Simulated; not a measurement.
# Bi2Te3: symmetry broken, then relaxed, part 3 of 3

Aim: for Bi2Te3, break the symmetry and see whether a relaxation comes back and disturb the structure and relax it again.

DFT PBE, scalar-relativistic, plane waves, PAW. The steps go on from the part before.

## (6) The disturbance

Atom 1 moved 0.75 Å. Displacements in the unstrained cell, with the mean shift removed:

```
atom  ux (Å)  uy (Å)  uz (Å)
 Bi1   0.384  -0.270   0.374
 Bi2  -0.096   0.068  -0.093
 Te3  -0.096   0.068  -0.093
 Te4  -0.096   0.068  -0.093
 Te5  -0.096   0.068  -0.093
```

## (7) Single point of the disturbed structure

input.yaml reads:

```yaml
crystal:
  lattice:
    - [2.223274693, 1.2836082425, 10.7228912661]
    - [-2.223274693, 1.2836082425, 10.7228912661]
    - [0.0, -2.5672164849, 10.7228912661]
  atoms:
    - { symbol: Bi, position: [0.4600142134, 0.2874312851, 0.4790321828] }
    - { symbol: Bi, position: [0.5870907221, 0.6302364542, 0.5823362298] }
    - { symbol: Te, position: [-0.0157016452, 0.0274440869, -0.0204561375] }
    - { symbol: Te, position: [0.2003316772, 0.2434774093, 0.1955771849] }
    - { symbol: Te, position: [0.7682650324, 0.8114107645, 0.7635105401] }
basis:
  ecutwfc: 420
kpoints:
  mp_grid: { grid: [6, 6, 6] }
hamiltonian:
  xc: pbe
scf:
  occupations: { method: gaussian, width: 0.05 }
output:
  forces: true
  stress: true
  eigenvalues: true
```

Run with:

```sh
$ dft run input.yaml --threads 2 --pin off --max-ram 5120MiB --backend cpu --events-out ev --progress --plain --runs-dir out
```

Log (excerpt; [...] marks lines left out):

```text
Warning: RAYON_NUM_THREADS=2 ignored (pool sized by the plan → 2); use --threads N
[...]
Pseudopotentials: kind: paw
Pseudopotential: Bi, paw, valence charge 15, recommended cutoff 420 eV (normal), Bi.paw
Pseudopotential: Te, paw, valence charge 16, recommended cutoff 420 eV (normal), Te.paw
Functional definition: PBE
[...]
Crystal: 5 atoms, lattice volume = 183.607 Å³
[...]
  atom   2  Bi     0.27991039    -0.18486814     0.43630608
  atom   3  Te    -0.13302916     0.06681541     0.35363382
  atom   4  Te    -0.21780952     0.14379065    -0.14395513
  atom   5  Te     6.00607104    -3.42778404     5.34819645
[...]
--- Stress (GPa, compression-positive) ---
       10.756436      -5.253870       6.922027
       -5.253870       3.657814      -3.936239
        6.922027      -3.936239       4.434361
  P = ⅓ Tr σ = 6.2829 GPa (62.829 kbar)
--- Band table (eV; the first three rows and the last of 112) ---
[...]
```

It took 38 s on 2 threads of Arm Neoverse V1, shared host; peak memory 0.86 GiB.

## (8) Relaxing from there

Edit input.yaml of step 7 so:

```diff
@@ -23 +23,5 @@
   eigenvalues: true
+relax:
+  adjacent_minimum: "off"
+  f_tol: 0.01
+  max_steps: 80
```

Run with:

```sh
$ dft run input.yaml --threads 2 --pin off --max-ram 5120MiB --backend cpu --events-out ev --progress --plain --runs-dir out
```

Log (excerpt; [...] marks lines left out):

```text
Warning: output.stress: scf.convergence.dr2_threshold = 1e-7 eV (the SCF's general default) is looser than the 5e-10 eV advised for a printed stress (1e-10 eV for each atom of the cell: 5). What an SCF threshold leaves in a stress goes as its square root, and in the free energy as the [...]
Warning: RAYON_NUM_THREADS=2 ignored (pool sized by the plan → 2); use --threads N
[...]
[... 3 set-up lines as earlier in the session ...]
[...]
--- Band table (eV; the first three rows and the last of 112) ---
[...]
--- Relaxed structure (7 steps of the walk, 7 accepted, 0 SCFs on fresh bases) ---
  F+E_penalty+E_count = -45734.17411720 eV   max|allowed force component| = 6.033e-3 eV/Å
  atoms:
    - { symbol: Bi, position: [0.3971285368965451, 0.39720493015888164, 0.3971291910230767] }
    - { symbol: Bi, position: [0.6031805841550829, 0.6021161029097484, 0.6033023692299297] }
    - { symbol: Te, position: [-0.00015865042568854163, 0.0003450241263697117, -0.00022246936600479493] }
    - { symbol: Te, position: [0.2158706340511297, 0.21600268007981643, 0.2159971611059117] }
    - { symbol: Te, position: [0.783978895222931, 0.7843312627251839, 0.7837937481070865] }
```

It took 5 min on 2 threads of Arm Neoverse V1, shared host; peak memory 0.94 GiB.

Step by step:

```
step  E - E(step 1) (eV/cell)  largest force component (eV/Å)
   1                   0.0000                          6.0060
   2                  -1.8631                          1.9091
   3                  -2.1820                          0.4484
   4                  -2.2524                          0.1894
   5                  -2.2586                          0.0620
   6                  -2.2602                          0.0060
   7                  -2.2602                          0.0060
```

Step 1 is the start.

## (9) Results

The summary covers parts 1 to 3. Changes of volume or cell count from the first structure of part 1.

```
                                                                         quantity                                    value
                  cost of the disturbance (symmetry broken, then relaxed, step 3)                            77.6 meV/atom
end of the relaxation, from the reference (symmetry broken, then relaxed, step 3)                            -0.1 meV/atom
                        final space group (symmetry broken, then relaxed, step 3)  R-3m (tolerance 0.05 Å; reference R-3m)
                            volume change (symmetry broken, then relaxed, step 3)                                  -0.42 %
                  cost of the disturbance (symmetry broken, then relaxed, step 6)                           452.0 meV/atom
end of the relaxation, from the reference (symmetry broken, then relaxed, step 6)                            -0.0 meV/atom
                        final space group (symmetry broken, then relaxed, step 6)  R-3m (tolerance 0.05 Å; reference R-3m)
```

Symmetry broken, then relaxed, step 3: the relaxation returns to the undisturbed structure, within 1.5 meV/atom: a sign of a true local minimum against this disturbance. Symmetry broken, then relaxed, step 6: the relaxation returns to the undisturbed structure, within 1.5 meV/atom: a sign of a true local minimum against this disturbance. Spin-orbit coupling is left out, which matters for the bands of Bi, Te.
